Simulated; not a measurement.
# TiTl2F6: a trial structure relaxed, part 2 of 3

Aim: relax TiTl2F6 from this start, structure listed in a database for this formula (P-3m1, No. 164), and see where it ends.

DFT r2SCAN, scalar-relativistic, plane waves, PAW. Earlier steps stand in the parts before.

## Step 3: Full relaxation

The input, input.yaml:

```yaml
crystal:
  lattice:
    - [5.9190802584, 0.0, 0.0]
    - [-2.9595401292, 5.1260738708, 0.0]
    - [0.0, 0.0, 4.76418862]
  atoms:
    - { symbol: Ti, position: [0.0, 0.0, 0.0] }
    - { symbol: Tl, position: [0.66666667, 0.33333333, 0.31259257] }
    - { symbol: Tl, position: [0.33333333, 0.66666667, 0.68740743] }
    - { symbol: F, position: [0.84778871, 0.15221129, 0.77892189] }
    - { symbol: F, position: [0.84778871, 0.69557742, 0.77892189] }
    - { symbol: F, position: [0.30442258, 0.15221129, 0.77892189] }
    - { symbol: F, position: [0.15221129, 0.84778871, 0.22107811] }
    - { symbol: F, position: [0.15221129, 0.30442258, 0.22107811] }
    - { symbol: F, position: [0.69557742, 0.84778871, 0.22107811] }
basis:
  ecutwfc: 500
kpoints:
  mp_grid: { grid: [6, 6, 6] }
hamiltonian:
  xc: r2scan
scf:
  occupations: { method: gaussian, width: 0.02 }
output:
  forces: true
  stress: true
  eigenvalues: true
relax:
  adjacent_minimum: "off"
  f_tol: 0.01
  max_steps: 80
  cell: { stress_tol: 0.05 }
```

Launch:

```console
> dft run input.yaml --threads 1 --pin off --max-ram 2560MiB --backend cpu --events-out ev --progress --plain --runs-dir out
```

Output:

```text
Warning: RAYON_NUM_THREADS=1 ignored (pool sized by the plan → 1); use --threads N
Engine: dft, aarch64-unknown-linux-gnu
Pseudopotentials: kind: paw
Pseudopotential: Ti, paw, valence charge 12, recommended cutoff 500 eV (meta_gga), Ti.paw
Pseudopotential: Tl, paw, valence charge 13, recommended cutoff 500 eV (meta_gga), Tl.paw
Pseudopotential: F, paw, valence charge 7, recommended cutoff 500 eV (meta_gga), F.paw
Functional definition: r2SCAN
  parameter k0 = 0.174
  parameter k1 = 0.065
  parameter a1 = 4.9479
  exchange = r2scan_x(k0 = k0, k1 = k1, a1 = a1)
  correlation = r2scan_c
Crystal: 9 atoms, lattice volume = 144.553 Å³
Basis set: ecut = 500 eV, 3689 PW (Γ), exchange–correlation on 180×180×144 points (64 copies of the dense FFT grid, shifted against one another)
Bands: 49, of which v1, the nominal top of the filled ones, is band 40 counted from 1 (39 counted from 0)
Symmetry: 12 space group operations
Space group: P-3m1 (ITA 164), of the structure as read, at distance tolerance 5.2e-5 Å
k-points: 34 of 216
Non-local potential: Ti, projectors of the file, l = 0: 3, l = 1: 2, l = 2: 3, l = 3: 1
Non-local potential: Tl, projectors of the file, l = 0: 2, l = 1: 2, l = 2: 2, l = 3: 1
Non-local potential: F, projectors of the file, l = 0: 2, l = 1: 2, l = 2: 1
PAW form: soft (Blöchl's): semilocal exchange-correlation on the pseudo side does not see the compensation charge
PAW frozen core: Ti, regenerated for the run's functional (the file was generated under x = pbe(κ = 0.804, μ = 0.2195149727645171), c = pbe(β = 0.06672455060314922))
PAW frozen core: Tl, regenerated for the run's functional (the file was generated under x = pbe(κ = 0.804, μ = 0.2195149727645171), c = pbe(β = 0.06672455060314922))
PAW frozen core: F, regenerated for the run's functional (the file was generated under x = pbe(κ = 0.804, μ = 0.2195149727645171), c = pbe(β = 0.06672455060314922))
PAW one-centre angular grid: Ti, 590 points (default); XC on 160 Gauss nodes
PAW one-centre angular grid: Tl, 590 points (default); XC on 160 Gauss nodes
PAW one-centre angular grid: F, 302 points (default); XC on 160 Gauss nodes
Initial density: superposition of atomic densities (neutral atoms: chi_scale 0, normalization atom), corrected by the library's trained network
Initial wavefunctions: pseudopotential atomic-orbital guess
Functional: x = r2scan, c = r2scan; τ floored in thin density (d = 2e-4 eV/Å³)
SCF iter   1: F=—  HF=-30289.696789 eV  |F-HF|=—  |Δ(HF+E_count)|=         —  Δρ=1.70e-2  dr2=5.50e-1  dr2_τ=2.44e-1  ethr=1.77e-3  ⟨swp⟩=6.0  Hψ=6550  notcnv=0  defer=1
preconditioner: auto → Resta (q_TF=auto, 2.472 Å⁻¹)  ε∞=4.5  [insulator: Δε(μ)=4.714 eV  Ē_g=13.925 eV  σ=0.020 eV  W_gap=1.00  n_scr=32 (ndim 8)  ℏωp=26.2 eV  f_vac=0.049  D(μ)=0.00/eV (n_scr^D=0)  ε∞_Penn≈4.5]
SCF iter   2: F=—  HF=-30289.688593 eV  |F-HF|=—  |Δ(HF+E_count)|=   8.20e-3  Δρ=7.31e-3  dr2=3.30e-2  dr2_τ=1.66e-2  ethr=6.87e-4  ⟨swp⟩=3.0  Hψ=3599  notcnv=0  defer=77
SCF iter   3: F=—  HF=-30289.685603 eV  |F-HF|=—  |Δ(HF+E_count)|=   2.99e-3  Δρ=2.27e-3  dr2=4.89e-3  dr2_τ=6.82e-4  ethr=4.12e-5  ⟨swp⟩=3.0  Hψ=2892  notcnv=0  defer=77
SCF iter   4: F=—  HF=-30289.685414 eV  |F-HF|=—  |Δ(HF+E_count)|=   1.90e-4  Δρ=8.20e-4  dr2=3.46e-4  dr2_τ=9.57e-5  ethr=6.11e-6  ⟨swp⟩=2.0  Hψ=2836  notcnv=0  defer=77
SCF iter   5: F=—  HF=-30289.685507 eV  |F-HF|=—  |Δ(HF+E_count)|=   9.36e-5  Δρ=1.19e-4  dr2=1.94e-5  dr2_τ=1.65e-6  ethr=4.32e-7  ⟨swp⟩=2.0  Hψ=3131  notcnv=0  defer=77
SCF iter   6: F=—  HF=-30289.685463 eV  |F-HF|=—  |Δ(HF+E_count)|=   4.38e-5  Δρ=2.11e-5  dr2=1.14e-6  dr2_τ=5.20e-8  ethr=2.42e-8  ⟨swp⟩=2.4  Hψ=3035  notcnv=0  defer=77
SCF iter   7: F=—  HF=-30289.685464 eV  |F-HF|=—  |Δ(HF+E_count)|=   1.59e-7  Δρ=7.90e-6  dr2=1.46e-7  dr2_τ=7.59e-9  ethr=1.25e-10  ⟨swp⟩=9.0  Hψ=7237  notcnv=0
SCF iter   8: F=-30289.685463 eV  HF=-30289.685464 eV  |F-HF|=1.11e-9  |Δ(HF+E_count)|=   1.00e-8  Δρ=1.98e-6  dr2=6.03e-9  dr2_τ=9.64e-10  ethr=1.25e-10  ⟨swp⟩=5.0  Hψ=5836  notcnv=0
SCF 1 converged in 8 iterations: F = -30289.685463 eV  dr2 = 6.03e-9
relax step   1: F+E_penalty+E_count = -30289.68546350 eV  Δ(F+E_penalty+E_count) = +0.000e0 eV  max|allowed force component| = 1.253e-1 eV/Å  Δτ_max = 0.0000 Å  P = -0.387 GPa  Ω = 144.553 Å³  (8 SCF iters, dr2 threshold 1.00e-7 eV, accepted)
Crystal: 9 atoms, lattice volume = 145.940 Å³
Basis set: ecut = 500 eV, 3713 PW (Γ), exchange–correlation on 180×180×144 points (64 copies of the dense FFT grid, shifted against one another)
Initial density: handed on by an earlier stage of this run
Initial wavefunctions: those handed on with the density
iter 1 solved again at ethr=4.66e-6 eV; its pass at ethr=3.10e-3 eV (dr2=3.73e-3 eV) is discarded
SCF iter   1: F=—  HF=-30289.661315 eV  |F-HF|=—  |Δ(HF+E_count)|=         —  Δρ=1.97e-3  dr2=3.89e-3  dr2_τ=4.78e-2  ethr=4.66e-6  ⟨swp⟩=2.1  Hψ=7126  notcnv=0
preconditioner: auto → Resta (q_TF=auto, 2.468 Å⁻¹)  ε∞=4.7  [insulator: Δε(μ)=4.107 eV  Ē_g=13.473 eV  σ=0.020 eV  W_gap=1.00  n_scr=32 (ndim 8)  ℏωp=26.1 eV  f_vac=0.057  D(μ)=0.00/eV (n_scr^D=0)  ε∞_Penn≈4.7]
SCF iter   2: F=—  HF=-30289.687193 eV  |F-HF|=—  |Δ(HF+E_count)|=   2.59e-2  Δρ=7.70e-4  dr2=5.48e-4  dr2_τ=7.34e-5  ethr=4.66e-6  ⟨swp⟩=3.0  Hψ=3362  notcnv=0
SCF iter   3: F=—  HF=-30289.687084 eV  |F-HF|=—  |Δ(HF+E_count)|=   1.09e-4  Δρ=3.69e-4  dr2=1.64e-4  dr2_τ=1.74e-5  ethr=6.85e-7  ⟨swp⟩=3.0  Hψ=3132  notcnv=0
SCF iter   4: F=—  HF=-30289.687050 eV  |F-HF|=—  |Δ(HF+E_count)|=   3.37e-5  Δρ=1.39e-4  dr2=3.73e-5  dr2_τ=2.42e-6  ethr=2.05e-7  ⟨swp⟩=2.7  Hψ=2774  notcnv=0
SCF iter   5: F=—  HF=-30289.687042 eV  |F-HF|=—  |Δ(HF+E_count)|=   8.47e-6  Δρ=4.73e-5  dr2=2.31e-6  dr2_τ=2.90e-7  ethr=4.66e-8  ⟨swp⟩=2.8  Hψ=2809  notcnv=0
SCF iter   6: F=-30289.687043 eV  HF=-30289.687043 eV  |F-HF|=7.20e-8  |Δ(HF+E_count)|=   9.26e-7  Δρ=9.35e-6  dr2=9.61e-8  dr2_τ=1.19e-8  ethr=1.12e-9  ⟨swp⟩=5.1  Hψ=6144  notcnv=0
SCF 2 converged in 6 iterations: F = -30289.687043 eV  dr2 = 9.61e-8
relax step   2: F+E_penalty+E_count = -30289.68704283 eV  Δ(F+E_penalty+E_count) = -1.579e-3 eV  max|allowed force component| = 2.155e-2 eV/Å  Δτ_max = 0.0106 Å  P = -0.304 GPa  Ω = 145.940 Å³  energy of the carried Pulay correction = -7.847e-4 eV  (6 SCF iters, dr2 threshold 9.00e-7 eV, accepted)
Crystal: 9 atoms, lattice volume = 145.209 Å³
iter 1 solved again at ethr=8.68e-7 eV; its pass at ethr=3.10e-3 eV (dr2=6.95e-4 eV) is discarded
SCF iter   1: F=—  HF=-30289.685374 eV  |F-HF|=—  |Δ(HF+E_count)|=         —  Δρ=6.53e-4  dr2=7.23e-4  dr2_τ=4.17e-3  ethr=8.68e-7  ⟨swp⟩=2.0  Hψ=7120  notcnv=0
preconditioner: auto → Resta (q_TF=auto, 2.470 Å⁻¹)  ε∞=4.7  [insulator: Δε(μ)=4.131 eV  Ē_g=13.508 eV  σ=0.020 eV  W_gap=1.00  n_scr=32 (ndim 8)  ℏωp=26.1 eV  f_vac=0.054  D(μ)=0.00/eV (n_scr^D=0)  ε∞_Penn≈4.7]
SCF iter   2: F=—  HF=-30289.688243 eV  |F-HF|=—  |Δ(HF+E_count)|=   2.87e-3  Δρ=3.09e-4  dr2=1.20e-4  dr2_τ=1.30e-5  ethr=8.68e-7  ⟨swp⟩=2.0  Hψ=3196  notcnv=0
SCF iter   3: F=—  HF=-30289.688166 eV  |F-HF|=—  |Δ(HF+E_count)|=   7.73e-5  Δρ=1.30e-4  dr2=3.45e-5  dr2_τ=2.29e-6  ethr=1.50e-7  ⟨swp⟩=2.1  Hψ=2995  notcnv=0
SCF iter   4: F=—  HF=-30289.688155 eV  |F-HF|=—  |Δ(HF+E_count)|=   1.04e-5  Δρ=4.91e-5  dr2=5.94e-6  dr2_τ=1.89e-7  ethr=4.31e-8  ⟨swp⟩=3.0  Hψ=2631  notcnv=0
SCF iter   5: F=—  HF=-30289.688154 eV  |F-HF|=—  |Δ(HF+E_count)|=   1.33e-6  Δρ=1.61e-5  dr2=2.94e-7  dr2_τ=3.70e-8  ethr=7.43e-9  ⟨swp⟩=2.0  Hψ=2686  notcnv=0
SCF iter   6: F=-30289.688154 eV  HF=-30289.688154 eV  |F-HF|=1.22e-8  |Δ(HF+E_count)|=   1.37e-7  Δρ=3.59e-6  dr2=1.79e-8  dr2_τ=1.45e-9  ethr=3.49e-10  ⟨swp⟩=5.0  Hψ=5248  notcnv=0
SCF 3 converged in 6 iterations: F = -30289.688154 eV  dr2 = 1.79e-8
relax step   3: F+E_penalty+E_count = -30289.68815423 eV  Δ(F+E_penalty+E_count) = -1.111e-3 eV  max|allowed force component| = 5.320e-3 eV/Å  Δτ_max = 0.0025 Å  P = -0.048 GPa  Ω = 145.209 Å³  energy of the carried Pulay correction = -3.730e-4 eV  (6 SCF iters, dr2 threshold 2.79e-7 eV, accepted)
Crystal: 9 atoms, lattice volume = 145.114 Å³
iter 1 solved again at ethr=1.96e-8 eV; its pass at ethr=3.10e-3 eV (dr2=1.57e-5 eV) is discarded
SCF iter   1: F=—  HF=-30289.688164 eV  |F-HF|=—  |Δ(HF+E_count)|=         —  Δρ=1.20e-4  dr2=1.60e-5  dr2_τ=2.26e-4  ethr=1.96e-8  ⟨swp⟩=2.0  Hψ=6812  notcnv=0
preconditioner: auto → Resta (q_TF=auto, 2.471 Å⁻¹)  ε∞=4.7  [insulator: Δε(μ)=4.121 eV  Ē_g=13.511 eV  σ=0.020 eV  W_gap=1.00  n_scr=32 (ndim 8)  ℏωp=26.2 eV  f_vac=0.054  D(μ)=0.00/eV (n_scr^D=0)  ε∞_Penn≈4.7]
SCF iter   2: F=—  HF=-30289.688284 eV  |F-HF|=—  |Δ(HF+E_count)|=   1.19e-4  Δρ=5.39e-5  dr2=3.03e-6  dr2_τ=3.55e-7  ethr=1.96e-8  ⟨swp⟩=2.0  Hψ=2890  notcnv=0
SCF iter   3: F=—  HF=-30289.688232 eV  |F-HF|=—  |Δ(HF+E_count)|=   5.15e-5  Δρ=2.25e-5  dr2=8.81e-7  dr2_τ=6.39e-8  ethr=3.79e-9  ⟨swp⟩=2.9  Hψ=3048  notcnv=0
SCF iter   4: F=—  HF=-30289.688232 eV  |F-HF|=—  |Δ(HF+E_count)|=   1.90e-7  Δρ=6.66e-6  dr2=1.12e-7  dr2_τ=3.18e-9  ethr=1.10e-9  ⟨swp⟩=3.0  Hψ=2839  notcnv=0
SCF iter   5: F=-30289.688232 eV  HF=-30289.688232 eV  |F-HF|=2.25e-9  |Δ(HF+E_count)|=   1.09e-8  Δρ=2.36e-6  dr2=6.88e-9  dr2_τ=8.12e-10  ethr=1.11e-11  ⟨swp⟩=2.4  Hψ=5873  notcnv=0
SCF 4 converged in 5 iterations: F = -30289.688232 eV  dr2 = 6.88e-9
relax step   4: F+E_penalty+E_count = -30289.68823189 eV  Δ(F+E_penalty+E_count) = -7.766e-5 eV  max|allowed force component| = 8.034e-4 eV/Å  Δτ_max = 0.0007 Å  P = +0.004 GPa  Ω = 145.114 Å³  energy of the carried Pulay correction = -3.191e-4 eV  (5 SCF iters, dr2 threshold 8.86e-9 eV, accepted)
Initial wavefunctions: pseudopotential atomic-orbital guess (no wavefunctions were taken with the density)
iter 1 solved again at ethr=6.69e-8 eV; its pass at ethr=3.10e-3 eV (dr2=5.35e-5 eV) is discarded
SCF iter   1: F=—  HF=-30289.688577 eV  |F-HF|=—  |Δ(HF+E_count)|=         —  Δρ=4.52e-5  dr2=8.41e-8  dr2_τ=1.30e-7  ethr=6.69e-8  ⟨swp⟩=3.0  Hψ=10350  notcnv=0
preconditioner: auto → Resta (q_TF=auto, 2.471 Å⁻¹)  ε∞=4.7  [insulator: Δε(μ)=4.120 eV  Ē_g=13.510 eV  σ=0.020 eV  W_gap=1.00  n_scr=32 (ndim 8)  ℏωp=26.2 eV  f_vac=0.054  D(μ)=0.00/eV (n_scr^D=0)  ε∞_Penn≈4.7]
SCF iter   2: F=—  HF=-30289.688540 eV  |F-HF|=—  |Δ(HF+E_count)|=   3.70e-5  Δρ=2.29e-5  dr2=2.40e-8  dr2_τ=5.19e-7  ethr=1.05e-10  ⟨swp⟩=2.0  Hψ=2920  notcnv=0
SCF iter   3: F=—  HF=-30289.688542 eV  |F-HF|=—  |Δ(HF+E_count)|=   1.34e-6  Δρ=2.38e-6  dr2=5.94e-9  dr2_τ=1.06e-9  ethr=3.00e-11  ⟨swp⟩=2.0  Hψ=2890  notcnv=0
SCF iter   4: F=—  HF=-30289.688542 eV  |F-HF|=—  |Δ(HF+E_count)|=  5.42e-10  Δρ=4.31e-7  dr2=2.80e-10  dr2_τ=8.23e-11  ethr=7.43e-12  ⟨swp⟩=2.8  Hψ=3031  notcnv=0
SCF iter   5: F=-30289.688542 eV  HF=-30289.688542 eV  |F-HF|=4.37e-11  |Δ(HF+E_count)|=  7.64e-11  Δρ=1.88e-7  dr2=5.19e-11  dr2_τ=1.68e-11  ethr=1.00e-12  ⟨swp⟩=4.0  Hψ=4723  notcnv=0
SCF 5 converged in 5 iterations: F = -30289.688542 eV  dr2 = 5.19e-11
relax step   5: F+E_penalty+E_count = -30289.68854167 eV  Δ(F+E_penalty+E_count) = -3.098e-4 eV  max|allowed force component| = 7.808e-4 eV/Å  Δτ_max = 0.0000 Å  P = +0.003 GPa  Ω = 145.114 Å³  stress off target by 1.15e-2 GPa  SCF on the basis re-selected at this cell (its energy is not comparable with the rows above)  (5 SCF iters)
basis re-selected at this cell: Δ(F+E_penalty+E_count) = -3.098e-4 eV, ΔP = -0.002 GPa vs the last step (what re-selecting the basis moved, of the pressure what is left beyond the Pulay correction that the steps carried, after the strain that the cell walked since its last selection, with what the two solves' SCF thresholds leave and, on support functions, any second-order correction that the steps lacked; it is no measure of the basis error at this ecutwfc). This SCF's stress stands 1.15e-2 GPa from its target on what of the cell is left free (relax.cell.stress_tol is 5.00e-2 GPa) and its largest allowed force component is 7.81e-4 eV/Å (relax.f_tol is 1.00e-2 eV/Å): within both
SCF converged after 5 iterations
Free energy (F): -30289.688542 eV
Harris-Foulkes:  -30289.688542 eV  (|F-HF|=4.37e-11)
Internal energy: -30289.688542 eV  (E = F + TS)
E sigma→0 (E₀):  -30289.688542 eV
Fermi energy:    5.382515 eV
--- Per-component energies (eV) ---
  E_band       = -585.352733
  E_kinetic    = 2182.225756
  E_local      = -6916.839968  (includes V_loc(G=0)·N_el)
  E_nonlocal   = 1072.959295
  E_hartree    = 2638.343813
  E_xc         = -1008.885231
  E_vxc        = -1147.699658  (∫ρ·V_xc dr)
  E_paw        = -22647.311854  (= ΣΔE_a)
  E_vpaw       = -1137.961481  (= ΣTr[D̂ρ^β])
  E_aug_tail   = 0.006217  (compensation charges beyond the density's cutoff)
  E_vtau       = 85.269687  (kinetic-family band-sum trace: ∫τ·v_τ [+ j·A + Jᵃ·Aᵃ] dr)
  E_ewald      = -5611.824285
  E_core_change = 1.637716  (= ΣΔE_core)
  E_smearing   = -0.000000  (= −TS)
  E_closure    = 0.000000  (closes the sum)
  Σ components = -30289.688542   (vs F -30289.688542, Δ=0.00e0)
--- Forces (eV/Å), atoms counted from 1 ---
  atom   1  Ti     0.00000000     0.00000000    -0.00000000
  atom   2  Tl     0.00000000    -0.00000000    -0.00027255
  atom   3  Tl    -0.00000000     0.00000000     0.00027255
  atom   4  F     -0.00011139     0.00006431    -0.00078078
  atom   5  F      0.00000000    -0.00012862    -0.00078078
  atom   6  F      0.00011139     0.00006431    -0.00078078
  atom   7  F      0.00011139    -0.00006431     0.00078078
  atom   8  F      0.00000000     0.00012862     0.00078078
  atom   9  F     -0.00011139    -0.00006431     0.00078078
  max |Σ_I F_I| component: 4.34e-18 eV/Å
--- Stress (GPa, compression-positive) ---
       -0.001978       0.000000       0.000000
       -0.000000      -0.001978      -0.000000
        0.000000      -0.000000       0.011528
  P = ⅓ Tr σ = 0.0025 GPa (0.025 kbar)
--- Band table (eV; the first three rows and the last of 34) ---
  k-point 0: bands = ["-55.2930", "-30.5730", "-30.5730", "-30.5500", "-19.2284", "-18.8325", "-18.8325", "-18.5284", "-18.5284", "-18.4733", "-5.0234", "-5.0234", "-4.9516", "-4.9460", "-4.9460", "-4.9267", "-4.9128", "-4.9128", "-4.8866", "-4.8866", "-1.0977", "-0.6715", "-0.6715", "-0.5407", "-0.2836", "-0.2836", "0.1362", "0.4799", "0.4799", "1.0257", "1.0257", "1.2149", "1.4924", "1.4924", "1.6460", "1.6577", "1.8752", "1.8752", "1.9080", "2.8178", "7.4427", "7.4883", "7.4883", "9.9197", "9.9197", "10.8374", "10.9223", "10.9223", "12.4560"]
  k-point 1: bands = ["-55.2930", "-30.5729", "-30.5729", "-30.5504", "-19.2078", "-18.8434", "-18.8434", "-18.5172", "-18.5172", "-18.4947", "-5.0191", "-5.0191", "-4.9553", "-4.9553", "-4.9452", "-4.9182", "-4.9068", "-4.9068", "-4.8858", "-4.8858", "-1.0247", "-0.6292", "-0.6292", "-0.4903", "-0.3935", "-0.3935", "0.1599", "0.3985", "0.3985", "0.9451", "1.1504", "1.1504", "1.2401", "1.5031", "1.5031", "1.8796", "1.9065", "1.9065", "2.2822", "2.7583", "7.4698", "7.4905", "7.4905", "9.9953", "9.9953", "10.6596", "10.8906", "10.8906", "11.8562"]
  k-point 2: bands = ["-55.2930", "-30.5727", "-30.5727", "-30.5511", "-19.1623", "-18.8634", "-18.8634", "-18.5416", "-18.4969", "-18.4969", "-5.0104", "-5.0104", "-4.9676", "-4.9676", "-4.9319", "-4.9017", "-4.9009", "-4.9009", "-4.8847", "-4.8847", "-0.8119", "-0.5784", "-0.5784", "-0.5045", "-0.5045", "-0.3193", "0.0550", "0.1889", "0.1889", "0.3671", "1.2986", "1.4017", "1.4017", "1.5296", "1.5296", "1.8145", "1.9339", "1.9339", "2.5811", "2.7888", "7.4916", "7.4916", "7.5266", "10.1684", "10.1684", "10.3632", "10.8640", "10.8640", "10.9527"]
  k-point 33: bands = ["-55.2929", "-30.5728", "-30.5728", "-30.5514", "-19.0928", "-18.8921", "-18.8921", "-18.5223", "-18.5109", "-18.5109", "-5.0324", "-4.9844", "-4.9844", "-4.9564", "-4.9488", "-4.9488", "-4.9292", "-4.9066", "-4.9066", "-4.8751", "-1.2354", "-1.2354", "-0.5052", "-0.5052", "-0.2090", "0.1153", "0.1153", "0.3009", "0.5287", "1.0320", "1.1393", "1.1393", "1.1438", "1.5911", "1.5911", "1.6426", "1.8418", "1.8418", "3.0898", "3.0898", "7.5822", "7.5822", "7.6189", "8.9908", "8.9908", "10.1277", "10.8159", "10.8159", "11.3960"]
--- Relaxed structure (4 steps of the walk, 4 accepted, 1 SCFs on fresh bases) ---
  F+E_penalty+E_count = -30289.68854167 eV   max|allowed force component| = 7.808e-4 eV/Å   (the final SCF, on the basis selected at the relaxed cell)
  cell:  # Å, volume = 145.1144 Å³
    - [5.923254150266833, 0.0, 0.0]
    - [-2.9616270751334164, 5.129688567202686, 2.5081571105736557e-34]
    - [0.0, 2.3310888341698144e-34, 4.77594233581324]
  atoms:
    - { symbol: Ti, position: [1.4224005990880233e-20, -6.110211612907697e-20, 2.4021627139365384e-20] }
    - { symbol: Tl, position: [0.6666666666666667, 0.33333333333333337, 0.3108942574307413] }
    - { symbol: Tl, position: [0.33333333333333337, 0.6666666666666667, 0.6891057425692587] }
    - { symbol: F, position: [0.8484944485202279, 0.15150555147977224, 0.7797313445918815] }
    - { symbol: F, position: [0.8484944485202278, 0.6969888970404556, 0.7797313445918815] }
    - { symbol: F, position: [0.3030111029595444, 0.15150555147977224, 0.7797313445918815] }
    - { symbol: F, position: [0.15150555147977224, 0.8484944485202279, 0.2202686554081185] }
    - { symbol: F, position: [0.15150555147977224, 0.3030111029595445, 0.2202686554081185] }
    - { symbol: F, position: [0.6969888970404556, 0.8484944485202279, 0.2202686554081185] }
```

It took 2.7 min on 1 thread of Arm Neoverse V1, shared host; peak memory 0.85 GiB.

Relaxation path:

```csv
step,energy from step 1 (eV/cell),largest force component (eV/Å),pressure (GPa),volume (Å³)
1,0.0000,0.1253,-0.39,144.55
2,-0.0016,0.0216,-0.30,145.94
3,-0.0027,0.0053,-0.05,145.21
4,-0.0028,0.0008,0.00,145.11
5,-0.0031,0.0008,0.00,145.11
```

Step 1 is the start. Step 5 repeats the geometry before it on a plane-wave basis chosen anew for that cell, so its energy need not be comparable with the rows above.

|  | before | after | change |
| --- | --- | --- | --- |
| a (Å) | 5.919 | 5.923 | +0.1 % |
| b (Å) | 5.919 | 5.923 | +0.1 % |
| c (Å) | 4.764 | 4.776 | +0.2 % |
| volume (Å³/atom) | 16.06 | 16.12 | +0.4 % |
| shortest distance (Å) | 1.883 | 1.877 | -0.3 % |
| space group (0.01 Å) | P-3m1 | P-3m1 | same |

Forces and stress were held to the start's 12 operations: a distortion of lower symmetry was not tested.

(Part 2 of 3 ends here.)
